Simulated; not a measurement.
**SbH₂+ (singlet): PBE, r2SCAN, PBE0, B3LYP, wB97M-V, B2PLYP, RKS PBE0, RPA-PBE over vertical gaps between states and displaced geometries, def2-TZVPP**

Aim: run SbH₂+ (singlet) with these functionals over vertical gaps between states and displaced geometries, and hold them against the top wave-function level at the same points.

Computed with an electronic-structure code, Gaussian basis. Level: def2-TZVPP, all electrons in the functionals, frozen cores in the correlation of double hybrids and RPA.

The runs, in order: PBE, r2SCAN, PBE0, B3LYP, wB97M-V, B2PLYP, RKS PBE0, RPA-PBE, at charge 1, singlet; charge 1, triplet; displaced geometry v1; displaced geometry v2 (not every functional at every point).

14 further runs of the same task are left out: 5 that didn't finish, 9 set aside as unsound or not needed. Runs told in other sessions of the task aren't counted.

**1. What is computed**

The geometry is a PBE0/def2-TZVP stationary point (not a proven minimum). No spin-orbit coupling is included. Elements past krypton take def2 core potentials.

3 atoms, charge 1, spin multiplicity 1.

Atoms are counted from 1 here; the program's logs count them from 0.

Bond lengths: Sb1–H2 1.709 Å, Sb1–H3 1.709 Å. Angles: H2–Sb1–H3 90.2°.

No dispersion term is added; wB97M-V holds VV10 nonlocal correlation. B3LYP takes the VWN-RPA correlation.

The geometry shown and the zero of energy belong to the point charge 1, singlet. The yardstick, UCCSD(T), and other wave-function levels (R restricted, U unrestricted, valence and pair active spaces) come from earlier runs.

**2. PBE, charge 1, singlet**

Contents of in.yaml:

```yaml
crystal:
  periodic: [false, false, false]
  atoms:
    - {symbol: Sb, position_ang: [0.000000, -0.019641, 0.000000]}
    - {symbol: H, position_ang: [0.000000, 1.186306, -1.210269]}
    - {symbol: H, position_ang: [0.000000, 1.186365, 1.210211]}
basis:
  gaussian: {orbitals: def2-TZVPP}
total_charge: 1
magnetization: {spin_polarized: true, initial_magnetization: 0}
hamiltonian: {xc: {name: PBE}}
output: {orbitals: {seedname: orbitals}}
```

On the command line:

```sh
$ dft run in.yaml --threads 1 --pin off --events-out ev --progress --plain --max-ram 2393MiB
```

The log of the run (excerpt; [...] marks lines left out):

```text
Functional definition: PBE
  name "PBE"
  cite "Perdew, Burke & Ernzerhof, Phys. Rev. Lett. 77, 3865 (1996) doi:10.1103/PhysRevLett.77.3865"
  parent pbe
[...]
501 factors; their error is unknown
[...]
mean field -6560.35070219 eV, -241.0884415400 hartree, gradient 6.7e-6 eV, S^2 0.000000; 1 other end points of the search recorded, 0 dependent functions left out
reference -6560.35073662 eV, -241.0884428053 hartree; 12, 12 occupied and 66, 66 virtual orbitals, 501 factors
Total energy: -6560.35073662 eV, -241.0884428053 hartree
```

It took 0.78 s on 1 thread of Intel Xeon 6975P-C, shared host.

From the report: ⟨S²⟩ of the determinant 0.000 (pure singlet: 0.00).

**3. PBE, charge 1, triplet**

Changes to in.yaml since step 2:

```diff
@@ -9,3 +9,3 @@
 total_charge: 1
-magnetization: {spin_polarized: true, initial_magnetization: 0}
+magnetization: {spin_polarized: true, initial_magnetization: 2}
 hamiltonian: {xc: {name: PBE}}
```

Same command.

The log of the run (excerpt; [...] marks lines left out):

```text
Functional definition: PBE
  name "PBE"
  cite "Perdew, Burke & Ernzerhof, Phys. Rev. Lett. 77, 3865 (1996) doi:10.1103/PhysRevLett.77.3865"
  parent pbe
[...]
501 factors; their error is unknown
[...]
mean field -6558.77494469 eV, -241.0305335201 hartree, gradient 8.3e-5 eV, S^2 2.001798; 3 other end points of the search recorded, 0 dependent functions left out
reference -6558.77498381 eV, -241.0305349575 hartree; 13, 11 occupied and 65, 67 virtual orbitals, 501 factors
Total energy: -6558.77498381 eV, -241.0305349575 hartree
```

Wall time 1.3 s (1 thread of Intel Xeon 6975P-C, shared host).

From the report: ⟨S²⟩ of the determinant 2.002 (pure triplet: 2.00).

From charge 1, singlet: +36.3 kcal/mol.

**4. PBE, displaced geometry v1**

Contents of in.yaml:

```yaml
crystal:
  periodic: [false, false, false]
  atoms:
    - {symbol: Sb, position_ang: [-0.000377, -0.019861, 0.000529]}
    - {symbol: H, position_ang: [-0.001210, 1.169963, -1.220873]}
    - {symbol: H, position_ang: [0.046754, 1.229292, 1.156993]}
basis:
  gaussian: {orbitals: def2-TZVPP}
total_charge: 1
magnetization: {spin_polarized: true, initial_magnetization: 0}
hamiltonian: {xc: {name: PBE}}
output: {orbitals: {seedname: orbitals}}
```

Launched as before.

The log of the run (excerpt; [...] marks lines left out):

```text
Functional definition: PBE
  name "PBE"
  cite "Perdew, Burke & Ernzerhof, Phys. Rev. Lett. 77, 3865 (1996) doi:10.1103/PhysRevLett.77.3865"
  parent pbe
[...]
501 factors; their error is unknown
[...]
mean field -6560.34768078 eV, -241.0883305054 hartree, gradient 7.1e-6 eV, S^2 0.000000; 1 other end points of the search recorded, 0 dependent functions left out
reference -6560.34771517 eV, -241.0883317690 hartree; 12, 12 occupied and 66, 66 virtual orbitals, 501 factors
Total energy: -6560.34771517 eV, -241.0883317690 hartree
```

It took 0.72 s on 1 thread of Intel Xeon 6975P-C, shared host.

From the report: ⟨S²⟩ of the determinant 0.000 (pure singlet: 0.00).

From charge 1, singlet: +0.1 kcal/mol.

**5. PBE, displaced geometry v2**

Contents of in.yaml:

```yaml
crystal:
  periodic: [false, false, false]
  atoms:
    - {symbol: Sb, position_ang: [0.002061, -0.019514, -0.000122]}
    - {symbol: H, position_ang: [-0.162813, 1.194827, -1.198777]}
    - {symbol: H, position_ang: [-0.086192, 1.162422, 1.213522]}
basis:
  gaussian: {orbitals: def2-TZVPP}
total_charge: 1
magnetization: {spin_polarized: true, initial_magnetization: 0}
hamiltonian: {xc: {name: PBE}}
output: {orbitals: {seedname: orbitals}}
```

Launched as before.

The log of the run (excerpt; [...] marks lines left out):

```text
Functional definition: PBE
  name "PBE"
  cite "Perdew, Burke & Ernzerhof, Phys. Rev. Lett. 77, 3865 (1996) doi:10.1103/PhysRevLett.77.3865"
  parent pbe
[...]
501 factors; their error is unknown
[...]
mean field -6560.34781294 eV, -241.0883353621 hartree, gradient 7.8e-6 eV, S^2 0.000000; 1 other end points of the search recorded, 0 dependent functions left out
reference -6560.34784736 eV, -241.0883366270 hartree; 12, 12 occupied and 66, 66 virtual orbitals, 501 factors
Total energy: -6560.34784736 eV, -241.0883366270 hartree
```

Run time: 0.81 s. Hardware: 1 thread of Intel Xeon 6975P-C, shared host.

From the report: ⟨S²⟩ of the determinant 0.000 (pure singlet: 0.00).

From charge 1, singlet: +0.1 kcal/mol.

**6. r2SCAN, charge 1, singlet**

Contents of in.yaml:

```yaml
crystal:
  periodic: [false, false, false]
  atoms:
    - {symbol: Sb, position_ang: [0.000000, -0.019641, 0.000000]}
    - {symbol: H, position_ang: [0.000000, 1.186306, -1.210269]}
    - {symbol: H, position_ang: [0.000000, 1.186365, 1.210211]}
basis:
  gaussian: {orbitals: def2-TZVPP}
total_charge: 1
magnetization: {spin_polarized: true, initial_magnetization: 0}
hamiltonian: {xc: {name: r2SCAN}}
output: {forces: true}
```

The command is unchanged.

The log of the run (excerpt; [...] marks lines left out):

```text
Functional definition: r2SCAN
  name "r2SCAN"
  cite "Furness, Kaplan, Ning, Perdew & Sun, J. Phys. Chem. Lett. 11, 8208 (2020) doi:10.1021/acs.jpclett.0c02405"
  cite "Furness, Kaplan, Ning, Perdew & Sun, J. Phys. Chem. Lett. 11, 9248 (2020) doi:10.1021/acs.jpclett.0c03077"
  parent r2scan
[...]
501 factors; their error is unknown
[...]
reference -6562.95955028 eV, -241.1843149391 hartree; 12, 12 occupied and 66, 66 virtual orbitals, 501 factors
Total energy: -6562.95955028 eV, -241.1843149391 hartree
Atom 0 at     0.000000    -0.019641     0.000000 Å, force    -0.000000    -0.035026     0.000001 eV/Å
Atom 1 at     0.000000     1.186306    -1.210269 Å, force     0.000000     0.017513     0.007936 eV/Å
Atom 2 at     0.000000     1.186365     1.210211 Å, force     0.000000     0.017513    -0.007937 eV/Å
Dipole moment:     0.000000     0.082741    -0.000002 e Å
```

It took 1.8 s on 1 thread of Intel Xeon 6975P-C, shared host.

From the report: ⟨S²⟩ of the determinant 0.000 (pure singlet: 0.00).

**7. r2SCAN, charge 1, triplet**

Changes to in.yaml since step 6:

```diff
@@ -9,4 +9,3 @@
 total_charge: 1
-magnetization: {spin_polarized: true, initial_magnetization: 0}
+magnetization: {spin_polarized: true, initial_magnetization: 2}
 hamiltonian: {xc: {name: r2SCAN}}
-output: {forces: true}
```

Launched as before.

The log of the run (excerpt; [...] marks lines left out):

```text
Functional definition: r2SCAN
  name "r2SCAN"
  cite "Furness, Kaplan, Ning, Perdew & Sun, J. Phys. Chem. Lett. 11, 8208 (2020) doi:10.1021/acs.jpclett.0c02405"
  cite "Furness, Kaplan, Ning, Perdew & Sun, J. Phys. Chem. Lett. 11, 9248 (2020) doi:10.1021/acs.jpclett.0c03077"
  parent r2scan
[...]
501 factors; their error is unknown
[...]
mean field -6561.57817203 eV, -241.1335502246 hartree, gradient 1.2e-5 eV, S^2 2.004511; 0 other end points of the search recorded, 0 dependent functions left out
reference -6561.57818649 eV, -241.1335507560 hartree; 13, 11 occupied and 65, 67 virtual orbitals, 501 factors
Total energy: -6561.57818649 eV, -241.1335507560 hartree
```

Run time: 1.4 s. Hardware: 1 thread of Intel Xeon 6975P-C, shared host.

From the report: ⟨S²⟩ of the determinant 2.005 (pure triplet: 2.00).

From charge 1, singlet: +31.9 kcal/mol.

**8. r2SCAN, displaced geometry v1**

Contents of in.yaml:

```yaml
crystal:
  periodic: [false, false, false]
  atoms:
    - {symbol: Sb, position_ang: [-0.000377, -0.019861, 0.000529]}
    - {symbol: H, position_ang: [-0.001210, 1.169963, -1.220873]}
    - {symbol: H, position_ang: [0.046754, 1.229292, 1.156993]}
basis:
  gaussian: {orbitals: def2-TZVPP}
total_charge: 1
magnetization: {spin_polarized: true, initial_magnetization: 0}
hamiltonian: {xc: {name: r2SCAN}}
output: {forces: true}
```

The command is unchanged.

The log of the run (excerpt; [...] marks lines left out):

```text
Functional definition: r2SCAN
  name "r2SCAN"
  cite "Furness, Kaplan, Ning, Perdew & Sun, J. Phys. Chem. Lett. 11, 8208 (2020) doi:10.1021/acs.jpclett.0c02405"
  cite "Furness, Kaplan, Ning, Perdew & Sun, J. Phys. Chem. Lett. 11, 9248 (2020) doi:10.1021/acs.jpclett.0c03077"
  parent r2scan
[...]
501 factors; their error is unknown
[...]
reference -6562.95838366 eV, -241.1842720666 hartree; 12, 12 occupied and 66, 66 virtual orbitals, 501 factors
Total energy: -6562.95838366 eV, -241.1842720666 hartree
Atom 0 at    -0.000377    -0.019861     0.000529 Å, force    -0.001275    -0.043303    -0.021848 eV/Å
Atom 1 at    -0.001210     1.169963    -1.220873 Å, force    -0.001413     0.007604    -0.079314 eV/Å
Atom 2 at     0.046754     1.229292     1.156993 Å, force     0.002688     0.035699     0.101162 eV/Å
Dipole moment:     0.001514     0.079417    -0.001795 e Å
```

It took 1.8 s on 1 thread of Intel Xeon 6975P-C, shared host.

From the report: ⟨S²⟩ of the determinant 0.000 (pure singlet: 0.00).

From charge 1, singlet: 0.0 kcal/mol.

**9. r2SCAN, displaced geometry v2**

Contents of in.yaml:

```yaml
crystal:
  periodic: [false, false, false]
  atoms:
    - {symbol: Sb, position_ang: [0.002061, -0.019514, -0.000122]}
    - {symbol: H, position_ang: [-0.162813, 1.194827, -1.198777]}
    - {symbol: H, position_ang: [-0.086192, 1.162422, 1.213522]}
basis:
  gaussian: {orbitals: def2-TZVPP}
total_charge: 1
magnetization: {spin_polarized: true, initial_magnetization: 0}
hamiltonian: {xc: {name: r2SCAN}}
```

Same command.

The log of the run (excerpt; [...] marks lines left out):

```text
Functional definition: r2SCAN
  name "r2SCAN"
  cite "Furness, Kaplan, Ning, Perdew & Sun, J. Phys. Chem. Lett. 11, 8208 (2020) doi:10.1021/acs.jpclett.0c02405"
  cite "Furness, Kaplan, Ning, Perdew & Sun, J. Phys. Chem. Lett. 11, 9248 (2020) doi:10.1021/acs.jpclett.0c03077"
  parent r2scan
[...]
501 factors; their error is unknown
[...]
mean field -6562.95820516 eV, -241.1842655068 hartree, gradient 3.4e-6 eV, S^2 0.000000; 1 other end points of the search recorded, 0 dependent functions left out
reference -6562.95821754 eV, -241.1842659618 hartree; 12, 12 occupied and 66, 66 virtual orbitals, 501 factors
Total energy: -6562.95821754 eV, -241.1842659618 hartree
```

Wall time 1.6 s (1 thread of Intel Xeon 6975P-C, shared host).

From the report: ⟨S²⟩ of the determinant 0.000 (pure singlet: 0.00).

From charge 1, singlet: 0.0 kcal/mol.

**10. PBE0, charge 1, singlet**

Contents of in.yaml:

```yaml
crystal:
  periodic: [false, false, false]
  atoms:
    - {symbol: Sb, position_ang: [0.000000, -0.019641, 0.000000]}
    - {symbol: H, position_ang: [0.000000, 1.186306, -1.210269]}
    - {symbol: H, position_ang: [0.000000, 1.186365, 1.210211]}
basis:
  gaussian: {orbitals: def2-TZVPP}
total_charge: 1
magnetization: {spin_polarized: true, initial_magnetization: 0}
hamiltonian: {xc: {name: PBE0}}
output: {forces: true, orbitals: {seedname: orbitals}}
```

Same command.

The log of the run (excerpt; [...] marks lines left out):

```text
Functional definition: PBE0
  name "PBE0"
  cite "Adamo & Barone, J. Chem. Phys. 110, 6158 (1999) doi:10.1063/1.478522"
  cite "Perdew, Burke & Ernzerhof, Phys. Rev. Lett. 77, 3865 (1996) doi:10.1103/PhysRevLett.77.3865"
  parent pbe
[...]
559 factors; their error is unknown
[...]
mean field -6560.66366229 eV, -241.0999426118 hartree, gradient 4.0e-6 eV, S^2 0.000000; 1 other end points of the search recorded, 0 dependent functions left out
[...]
reference -6560.66368809 eV, -241.0999435596 hartree; 12, 12 occupied and 66, 66 virtual orbitals, 559 factors
Total energy: -6560.66368809 eV, -241.0999435596 hartree
Atom 0 at     0.000000    -0.019641     0.000000 Å, force    -0.000000    -0.006491     0.000000 eV/Å
Atom 1 at     0.000000     1.186306    -1.210269 Å, force     0.000000     0.003246    -0.004165 eV/Å
Atom 2 at     0.000000     1.186365     1.210211 Å, force    -0.000000     0.003246     0.004165 eV/Å
Dipole moment:     0.000000     0.082442    -0.000002 e Å
```

Run time: 0.93 s. Hardware: 1 thread of Intel Xeon 6975P-C, shared host.

From the report: ⟨S²⟩ of the determinant 0.000 (pure singlet: 0.00).

**11. PBE0, charge 1, triplet**

Changes to in.yaml since step 10:

```diff
@@ -9,4 +9,4 @@
 total_charge: 1
-magnetization: {spin_polarized: true, initial_magnetization: 0}
+magnetization: {spin_polarized: true, initial_magnetization: 2}
 hamiltonian: {xc: {name: PBE0}}
-output: {forces: true, orbitals: {seedname: orbitals}}
+output: {orbitals: {seedname: orbitals}}
```

Launched as before.

The log of the run (excerpt; [...] marks lines left out):

```text
Functional definition: PBE0
  name "PBE0"
  cite "Adamo & Barone, J. Chem. Phys. 110, 6158 (1999) doi:10.1063/1.478522"
  cite "Perdew, Burke & Ernzerhof, Phys. Rev. Lett. 77, 3865 (1996) doi:10.1103/PhysRevLett.77.3865"
  parent pbe
[...]
559 factors; their error is unknown
[...]
mean field -6559.14598324 eV, -241.0441689352 hartree, gradient 1.2e-5 eV, S^2 2.003190; 0 other end points of the search recorded, 0 dependent functions left out
reference -6559.14601230 eV, -241.0441700031 hartree; 13, 11 occupied and 65, 67 virtual orbitals, 559 factors
Total energy: -6559.14601230 eV, -241.0441700031 hartree
```

It took 0.72 s on 1 thread of Intel Xeon 6975P-C, shared host.

From the report: ⟨S²⟩ of the determinant 2.003 (pure triplet: 2.00).

From charge 1, singlet: +35.0 kcal/mol.

**12. PBE0, displaced geometry v1**

Contents of in.yaml:

```yaml
crystal:
  periodic: [false, false, false]
  atoms:
    - {symbol: Sb, position_ang: [-0.000377, -0.019861, 0.000529]}
    - {symbol: H, position_ang: [-0.001210, 1.169963, -1.220873]}
    - {symbol: H, position_ang: [0.046754, 1.229292, 1.156993]}
basis:
  gaussian: {orbitals: def2-TZVPP}
total_charge: 1
magnetization: {spin_polarized: true, initial_magnetization: 0}
hamiltonian: {xc: {name: PBE0}}
output: {forces: true, orbitals: {seedname: orbitals}}
```

Launched as before.

The log of the run (excerpt; [...] marks lines left out):

```text
Functional definition: PBE0
  name "PBE0"
  cite "Adamo & Barone, J. Chem. Phys. 110, 6158 (1999) doi:10.1063/1.478522"
  cite "Perdew, Burke & Ernzerhof, Phys. Rev. Lett. 77, 3865 (1996) doi:10.1103/PhysRevLett.77.3865"
  parent pbe
[...]
559 factors; their error is unknown
[...]
mean field -6560.66157792 eV, -241.0998660125 hartree, gradient 3.0e-5 eV, S^2 0.000000; 1 other end points of the search recorded, 0 dependent functions left out
[...]
reference -6560.66160367 eV, -241.0998669588 hartree; 12, 12 occupied and 66, 66 virtual orbitals, 559 factors
Total energy: -6560.66160367 eV, -241.0998669588 hartree
Atom 0 at    -0.000377    -0.019861     0.000529 Å, force    -0.000771    -0.016500    -0.022833 eV/Å
Atom 1 at    -0.001210     1.169963    -1.220873 Å, force    -0.001932    -0.006264    -0.091948 eV/Å
Atom 2 at     0.046754     1.229292     1.156993 Å, force     0.002703     0.022764     0.114780 eV/Å
Dipole moment:     0.001505     0.078954    -0.001789 e Å
```

It took 0.93 s on 1 thread of Intel Xeon 6975P-C, shared host.

From the report: ⟨S²⟩ of the determinant 0.000 (pure singlet: 0.00).

From charge 1, singlet: 0.0 kcal/mol.

[end of part 1 of 3]
